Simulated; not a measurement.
Molecular dynamics of Zn8Pd4Rh4F

The input (input.yaml):

```yaml
accuracy: low
crystal:
  lattice:
    - [6.014842, 0.0, 0.0]
    - [0.0, 6.014842, 0.0]
    - [0.0, 0.0, 6.014842]
  atoms:
    - { symbol: Zn, position: [0.24818605, 0.25171738, 0.2461145] }
    - { symbol: Zn, position: [0.74850723, 0.75053337, 0.74398525] }
    - { symbol: Pd, position: [0.53243523, 0.50044164, 0.46555525] }
    - { symbol: Rh, position: [-0.01030068, 0.00042152, 0.00421734] }
    - { symbol: Zn, position: [0.75065102, 0.75988413, 0.24114953] }
    - { symbol: Zn, position: [0.25431485, 0.20335795, 0.77165577] }
    - { symbol: Pd, position: [0.00143027, 0.00039142, 0.49664763] }
    - { symbol: Rh, position: [0.50557894, 0.50040978, 0.00162612] }
    - { symbol: Zn, position: [0.74852885, 0.25031668, 0.74394803] }
    - { symbol: Zn, position: [0.24821253, 0.74912602, 0.24608167] }
    - { symbol: Pd, position: [-0.01178225, 0.50042191, 0.00233956] }
    - { symbol: Rh, position: [0.50010011, 0.00043082, 0.49305507] }
    - { symbol: Zn, position: [0.25435517, 0.79743448, 0.77166335] }
    - { symbol: Zn, position: [0.75066654, 0.2409632, 0.24117387] }
    - { symbol: Pd, position: [0.51238994, 0.00044298, 0.00784942] }
    - { symbol: Rh, position: [-0.03339757, 0.50043837, 0.47007782] }
    - { symbol: F, position: [0.24377257, 0.50039644, 0.67185233] }
basis:
  ecutwfc: 420.0
kpoints:
  mp_grid: { grid: [2, 2, 2] }
hamiltonian:
  xc: lda
scf:
  occupations: { method: fermi_dirac, width: 0.1 }
  lower_state_search: "off"
md:
  timestep: 2
  n_steps: 300
  ensemble: nvt_langevin
  temperature: 900.0
  initial_velocities: maxwell_boltzmann
  seed: 525188
  friction: 0.005
```

Command:

```bash
$ dft run input.yaml --threads 2 --pin off --max-ram 5120MiB --backend cpu --events-out ev --progress --plain --runs-dir out
```

It starts from a relaxed structure.

Output, in part (step lines):

```
md step     0: t =     0.00 fs  T =   847.1 K  F+E_penalty+E_count = -79261.07686621 eV  E_kin = 1.861344 eV  (10 SCF iters)
md step     1: t =     2.00 fs  T =   907.4 K  F+E_penalty+E_count = -79261.07018178 eV  E_kin = 1.994015 eV  (8 SCF iters)
md step     2: t =     4.00 fs  T =   876.4 K  F+E_penalty+E_count = -79261.04941607 eV  E_kin = 1.925773 eV  (8 SCF iters)
md step     3: t =     6.00 fs  T =   852.0 K  F+E_penalty+E_count = -79261.01602527 eV  E_kin = 1.872276 eV  (8 SCF iters)
md step     4: t =     8.00 fs  T =   789.5 K  F+E_penalty+E_count = -79260.97152801 eV  E_kin = 1.734818 eV  (8 SCF iters)
md step     5: t =    10.00 fs  T =   731.5 K  F+E_penalty+E_count = -79260.91819088 eV  E_kin = 1.607475 eV  (6 SCF iters)
md step     6: t =    12.00 fs  T =   699.5 K  F+E_penalty+E_count = -79260.85831506 eV  E_kin = 1.537143 eV  (6 SCF iters)
md step     7: t =    14.00 fs  T =   696.3 K  F+E_penalty+E_count = -79260.79311120 eV  E_kin = 1.529977 eV  (6 SCF iters)
[... lines left out ...]
md step   299: t =   598.00 fs  T =   948.6 K  F+E_penalty+E_count = -79259.21016517 eV  E_kin = 2.084571 eV  (6 SCF iters)
md step   300: t =   600.00 fs  T =   948.6 K  F+E_penalty+E_count = -79259.27370680 eV  E_kin = 2.084441 eV  (8 SCF iters)
```

The steps, from the saved trajectory:

```
time (fs)  T (K)  potential energy less start (eV)
        0    847                             0.000
       20    622                             0.514
       40    336                             1.173
       60    537                             1.371
       80    551                             1.560
      100    664                             1.695
      120    505                             2.153
      140    594                             1.980
      160    661                             1.622
      180    870                             1.497
      200    692                             1.947
      220    667                             1.714
      240    782                             1.525
      260    698                             1.768
      280    663                             1.643
      300    781                             1.374
      320    854                             1.495
      340    711                             1.548
      360    714                             1.560
      380    727                             1.568
      400    671                             2.211
      420    806                             2.042
      440    963                             1.696
      460    877                             1.782
      480   1076                             1.726
      500   1014                             2.086
      520    983                             1.989
      540    756                             2.143
      560    864                             1.953
      580    897                             1.914
      600    949                             1.803
```

The run went to its last step. A run of 0.6 ps of so small a system gives no equilibrium averages. Limits of this set-up: coarse k mesh, odd electron count without spin, a small cell, in which the defect meets its images, low accuracy level.

Mean squared displacements from the first frame to the last, about the centre of mass: Zn 0.05 Å², Pd 0.03 Å², Rh 0.05 Å², F 0.35 Å².

Last frame:

```xyz
17
Lattice="6.0148 0.0000 0.0000 0.0000 6.0148 0.0000 0.0000 0.0000 6.0148" Properties=species:S:1:pos:R:3
Zn 1.876 1.548 1.305
Zn 4.957 4.483 4.168
Pd 3.394 3.158 2.663
Rh 0.247 0.066 0.006
Zn 4.919 4.493 1.538
Zn 1.981 1.411 4.708
Pd 0.443 0.199 3.153
Rh 3.636 3.152 0.019
Zn 5.067 1.803 4.489
Zn 2.009 4.805 1.480
Pd 0.415 3.164 0.024
Rh 3.355 0.107 3.026
Zn 1.777 5.114 4.656
Zn 5.033 1.671 1.605
Pd 3.449 0.207 0.163
Rh 0.597 3.058 2.809
F 2.285 3.361 4.467
```

The run took 14 min on 2 threads of Intel(R) Xeon(R) 6975P-C (Granite Rapids) (shared host), peak memory 1.2 GiB.
